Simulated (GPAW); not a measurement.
# InSe2 (P4/nmm) in GPAW: a series of runs, part 2 of 2

GPAW 26.7.0. Earlier steps stand in the parts before.

## Step 4: Relaxation of cell and atoms, PBEsol+D4

run.py reads:

```python
from ase import Atoms
from ase.calculators.mixing import SumCalculator
from ase.filters import FrechetCellFilter
from ase.io import write
from ase.optimize import BFGS
from dftd4.ase import DFTD4
from gpaw import GPAW, PW, setup_paths

setup_paths.insert(0, '.')

atoms = Atoms(['In', 'In', 'Se', 'Se', 'Se', 'Se'],
              cell=[[3.894893, 0.0, 0.0],
                    [0.0, 3.894893, 0.0],
                    [0.0, 0.0, 9.626231]],
              scaled_positions=[[0.5, 0.0, 0.293532],
                                [0.0, 0.5, 0.706468],
                                [0.5, 0.5, 0.0],
                                [0.0, 0.0, 0.0],
                                [0.5, 0.0, 0.633788],
                                [0.0, 0.5, 0.366212]],
              pbc=True)

calc = GPAW(mode=PW(600),
            xc='PBEsol',
            kpts={'size': (5, 5, 2), 'gamma': True},
            occupations={'name': 'fermi-dirac', 'width': 0.05},
            nbands=42,
            convergence={'density': 1e-05, 'forces': 0.0001},
            maxiter=150,
            txt='gpaw.txt')
atoms.calc = SumCalculator([calc, DFTD4(method='pbesol')])
opt = BFGS(FrechetCellFilter(atoms), trajectory='relax.traj', logfile='-')
done = opt.run(fmax=0.02, steps=60)
calc.write('gs.gpw')
write('result.traj', atoms)
print('Converged:', done)
print('Cell:', atoms.cell.cellpar().round(4))
print('Volume:', round(atoms.get_volume(), 4))
print(atoms.get_scaled_positions().round(5))
```

Potentials or basis: PAW data sets generated in the run's folder for this functional, pw.

On the command line:

```bash
> gpaw-setup -f PBEsol In Se
> OMP_NUM_THREADS=1 python run.py
```

gpaw.txt:

```text
__  _  _
 | _ |_)|_||  |
 |__||  | ||/\| - 26.7.0

Input parameters:
  mode=PW(ecut=600.0),
  convergence={'density': 1e-05, 'forces': 0.0001},
  kpts=MonkhorstPack(size=(5, 5, 2), gamma=True),
  maxiter=150,
  nbands=42,
  occupations=Occupations(name='fermi-dirac', width=0.05),
  xc=XC(name='PBEsol')

Diagonalizing LCAO Hamiltonian
Converting LCAO to pw mode
   .---------.
  /|         |
 * |         |
 | |         |
 | |         |
 |In         |
 | |  Se     |
 | |         |
 | |         |
 |Se         |
 | |  In     |
 | |         |
 | .---------.
 |/    Se   /
 Se--------*

Atoms  # Å, Bohr magnetons
[... 1292 lines left out ...]
| 7 |  C2  | -1, 0, 0,  0,-1, 0,  0, 0, 1 |
[... 225 lines left out ...]
Atoms  # Å, Bohr magnetons
|   | symbol |        x |         y |         z |    initial magnetic moments |
|---|--------|----------|-----------|-----------|-----------------------------|
| 0 |     In | 1.899046 | -0.000000 |  2.687378 | ( 0.0000,  0.0000,  0.0000) |
| 1 |     In | 0.000000 |  1.899046 |  6.554299 | ( 0.0000,  0.0000,  0.0000) |
| 2 |     Se | 1.899046 |  1.899046 |  0.000000 | ( 0.0000,  0.0000,  0.0000) |
| 3 |     Se | 0.000000 |  0.000000 | -0.000000 | ( 0.0000,  0.0000,  0.0000) |
| 4 |     Se | 1.899046 | -0.000000 |  5.807797 | ( 0.0000,  0.0000,  0.0000) |
| 5 |     Se | 0.000000 |  1.899046 |  3.433879 | ( 0.0000,  0.0000,  0.0000) |

Unit cell  # Å
| periodic |        x |         y |        z |  lengths |    angles |
|----------|----------|-----------|----------|----------|-----------|
|      yes | 3.798091 |  0.000000 | 0.000000 | 3.798091 | 90.000000 |
|      yes | 0.000000 |  3.798091 | 0.000000 | 3.798091 | 90.000000 |
|      yes | 0.000000 | -0.000000 | 9.241677 | 9.241677 | 90.000000 |

Number of symmetries: 8
Symmetry operations  # r_c * U_cc + t_c -> r_c
|   | kind |            matrix            |
|---|------|------------------------------|
| 0 |  E   |  1, 0, 0,  0, 1, 0,  0, 0, 1 |
| 1 |  σ   |  1, 0, 0,  0,-1, 0,  0, 0, 1 |
| 2 |  C2  |  0, 1, 0,  1, 0, 0,  0, 0,-1 |
| 3 |  S4  |  0, 1, 0, -1, 0, 0,  0, 0,-1 |
| 4 |  S4  |  0,-1, 0,  1, 0, 0,  0, 0,-1 |
| 5 |  C2  |  0,-1, 0, -1, 0, 0,  0, 0,-1 |
| 6 |  σ   | -1, 0, 0,  0, 1, 0,  0, 0, 1 |
| 7 |  C2  | -1, 0, 0,  0,-1, 0,  0, 0, 1 |
[... 3240 lines left out ...]
Forces  # eV/Ang
|        x |        y |        z |
|----------|----------|----------|
| -0.00000 | -0.00000 |  0.00318 |  # In   0
|  0.00000 |  0.00000 | -0.00318 |  # In   1
|  0.00000 | -0.00000 |  0.00000 |  # Se   2
|  0.00000 | -0.00000 |  0.00000 |  # Se   3
|  0.00000 |  0.00000 | -0.00216 |  # Se   4
| -0.00000 | -0.00000 |  0.00216 |  # Se   5

# Writing to gs.gpw (mode='')
```

stdout:

```text
Step          Energy          fmax
BFGS:    0      -24.330395        0.861801
BFGS:    1      -24.356875        0.800023
BFGS:    2      -24.529761        0.261725
BFGS:    3      -24.535772        0.304001
BFGS:    4      -24.539088        0.299191
BFGS:    5      -24.557613        0.210362
[... 11 lines left out ...]
BFGS:   17      -24.575885        0.025929
BFGS:   18      -24.575958        0.004841
Converged: True
Cell: [ 3.8158  3.8158  9.055  90.     90.     90.    ]
Volume: 131.8471
[[0.5     1.      0.29698]
 [0.      0.5     0.70302]
 [0.5     0.5     1.     ]
 [0.      0.      1.     ]
 [0.5     1.      0.63002]
 [0.      0.5     0.36998]]
```

Wall time 5.4 min (1 thread of AMD EPYC 9R45 (Zen 5), shared host); peak memory 0.35 GiB.

What came out:

* Free energy: -24.5804 eV
* Relaxed volume: 21.97 Å³/atom
* Relaxed cell: a = 3.816 Å, b = 3.816 Å, c = 9.055 Å, α = 90.00°, β = 90.00°, γ = 90.00°
* Space group after relaxing (to 0.05 Å): P4/nmm (No. 129)
* Energy gained by relaxing: 40.9 meV/atom
* Ionic steps: 19
* Pressure after relaxing: 0.0 GPa
* Largest force after relaxing: 0.004 eV/Å
* Band gap on the k mesh: none (metal or under the smearing width)
* Dispersion energy per atom: -0.248 eV

Forces in eV/Å, atoms in the order of the input:
```
In   0.000  0.000  0.000
In   0.000  0.000  0.000
Se   0.000  0.000  0.000
Se   0.000  0.000  0.000
Se   0.000  0.000  0.004
Se   0.000  0.000 -0.004
```

Step by step:
```
step  energy change (eV)  largest force (eV/Å)  pressure (GPa)  volume (Å³)
   1              0.0000                0.0746           -5.18       146.03
   2             -0.0265                0.0787           -4.90       145.21
   3             -0.1994                0.1681            0.61       133.41
   4             -0.2054                0.1242           -0.24       134.77
   5             -0.2087                0.1035           -0.38       134.90
   6             -0.2272                0.0334           -0.73       134.39
   7             -0.2329                0.0966           -0.44       133.32
   8             -0.2345                0.1069           -0.13       132.61
   9             -0.2355                0.0963            0.08       132.21
  10             -0.2373                0.0642            0.33       131.72
  11             -0.2397                0.0495            0.47       131.34
  12             -0.2419                0.0503            0.35       131.36
  13             -0.2428                0.0627            0.13       131.65
  14             -0.2431                0.0602           -0.01       131.86
  15             -0.2436                0.0603           -0.14       132.06
  16             -0.2443                0.0530           -0.26       132.24
  17             -0.2451                0.0320           -0.28       132.24
  18             -0.2455                0.0093           -0.15       132.03
  19             -0.2456                0.0039           -0.03       131.85
```

Final structure:
```
In Se
1.0
     3.81584    0.00000    0.00000
     0.00000    3.81584    0.00000
     0.00000    0.00000    9.05502
In Se
2 4
Direct
  0.50000 0.00000 0.29698
  0.00000 0.50000 0.70302
  0.50000 0.50000 0.00000
  0.00000 0.00000 0.00000
  0.50000 0.00000 0.63002
  0.00000 0.50000 0.36998
```

Caveat: the real-space grid changes only in steps as the cell moves; pairwise dispersion overbinds metals, which lowers pressure and volume.

## Step 5: Overview

| level | gap on the mesh (eV) | pressure (GPa) | relaxed volume (Å³/atom) |
| --- | --- | --- | --- |
| PBEsol+D3(BJ) | none | 0.0 | 21.62 |
| PBEsol+D3(BJ)+ATM | none | 0.0 | 21.74 |
| PBEsol+D4 | none | 0.0 | 21.97 |

Alike in all rows: task relaxation of cell and atoms; potentials or basis PAW data sets generated in the run's folder for this functional, pw; no spin polarisation; cell relaxed; k mesh 5 × 5 × 2; cutoff (eV) 600; smearing fermi-dirac 0.05 eV.

Caveats: the real-space grid changes only in steps as the cell moves; pairwise dispersion overbinds metals, which lowers pressure and volume.

Total energies depend on the potentials used, so only differences within one code and one set of settings carry meaning.
